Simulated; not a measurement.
# LaPt3 (Pm-3m): comparison of functionals at one structure, by script

How far apart do the functionals lie for LaPt3 (Pm-3m) at one structure? Aim: a comparison of functionals at one structure, for LaPt3 (Pm-3m), run from a script.

Program: the Python package of the program. The levels of theory stand in the script. These are calculated values, not measurements.

### Step 1. The structure

It takes space group Pm-3m (No. 221, cubic). The conventional cell has a = 4.074 Å, b = 4.074 Å, c = 4.074 Å, α = 90.00°, β = 90.00°, γ = 90.00°. La (site symmetry m-3m) is surrounded by 12 Pt at 2.88 Å. Pt (site symmetry 4/mmm) is surrounded by 4 La at 2.88 Å and 8 Pt at 2.88 Å.

The script holds or builds the structure itself.

### Step 2. Script

Contents of lapt3_xc.py:

```python
'''Functional comparison for LaPt3 (totals differ with the potentials too).'''

import dft as az


def main() -> None:
    lapt3 = (
        az.Lattice.from_parameters(4.0745, 4.0745, 4.0745, alpha=90.0, beta=90.0, gamma=90.0)
        .atom('La', [0.0, 0.0, 0.0])
        .atom('Pt', [0.0, 0.5, 0.5])
        .atom('Pt', [0.5, 0.0, 0.5])
        .atom('Pt', [0.5, 0.5, 0.0])
    )

    job = (
        lapt3.calculation()
        .basis(550)
        .kpoints(6, 6, 6)
        .occupations('fermi_dirac', width=0.1)
        .stress()
    )

    rows = []
    for value in ['lda', 'blyp', 'pbesol']:
        report = job.functional(value).run(threads=1, pin='off').report
        rows.append((value, report['free_energy_ev'] / len(report['lattice']['sites']), report['n_iterations'], sum(report['stress_gpa'][i][i] for i in range(3)) / 3, report['n_kpoints']))

    print('  functional   F/atom (eV)    iterations       P (GPa)      k-points')
    for row in rows:
        print(f'{str(row[0]):>12s}  {row[1]:12.5f}  {row[2]:12d}  {row[3]:12.3f}  {row[4]:12d}')


if __name__ == '__main__':
    main()
```

### Step 3. The input behind the calls

The engine receives this input (first run):

```yaml
crystal:
  lattice:
    a: 4.0745
    b: 4.0745
    c: 4.0745
    alpha: 90.0
    beta: 90.0
    gamma: 90.0
  atoms:
    - { symbol: La, position: [0.0, 0.0, 0.0] }
    - { symbol: Pt, position: [0.0, 0.5, 0.5] }
    - { symbol: Pt, position: [0.5, 0.0, 0.5] }
    - { symbol: Pt, position: [0.5, 0.5, 0.0] }
basis:
  ecutwfc: 550.0
kpoints:
  mp_grid:
    grid: [6, 6, 6]
hamiltonian:
  xc: lda
scf:
  occupations:
    method: fermi_dirac
    width: 0.1
output:
  stress: true
```

### Step 4. Running it

On the command line:

```console
$ python lapt3_xc.py
```

The program printed:

```text
  functional   F/atom (eV)    iterations       P (GPa)      k-points
         lda  -10703.59275             6         9.461            20
        blyp  -10979.66079             7        35.679            20
      pbesol  -10828.96026             7        13.613            20
```

Run time: 12 s. Hardware: 1 thread of Arm Neoverse V1, shared host; peak memory 0.45 GiB.

### Step 5. Inputs of later runs

The engine's inputs for the other runs:

Run 2, against run 1:

```diff
@@ -20 +20 @@
-  xc: lda
+  xc: blyp
```

Run 3, against run 1:

```diff
@@ -20 +20 @@
-  xc: lda
+  xc: pbesol
```

### Step 6. Run by run

The 3 runs, in the order started:

```
run  functional  energy (eV/atom)  pressure (GPa)  SCF cycles  CPU time (s)
  1         lda       -10703.5928            9.46           6           3.3
  2        blyp       -10979.6608           35.68           7           3.7
  3      pbesol       -10828.9603           13.61           7           3.6
```

Energies are free energies F = E - TS of the smeared occupations. Totals hang on method, basis and potentials, so only like runs compare.

### Step 7. Results

```
             quantity                         value
        runs compared                             3
pressure at this cell  9.5 (lda) to 35.7 GPa (blyp)
```

In words: From lowest to highest: LDA (9.5 GPa), PBEsol (13.6 GPa) and BLYP (35.7 GPa). At a fixed cell a lower pressure usually means a smaller equilibrium volume, so LDA prefers the smallest cell and BLYP the largest. Reading the output:
- For a metal this k-point mesh is coarse: on a finer one energies can move by several to tens of meV an atom and pressures by half a GPa or more, differences at one mesh by less.
- Pressure is positive in compression.
- Spin-orbit coupling, which matters for elements this heavy, is left out.
- Total energies of different functionals can't be compared; pressures, moments and gaps at this one structure can.
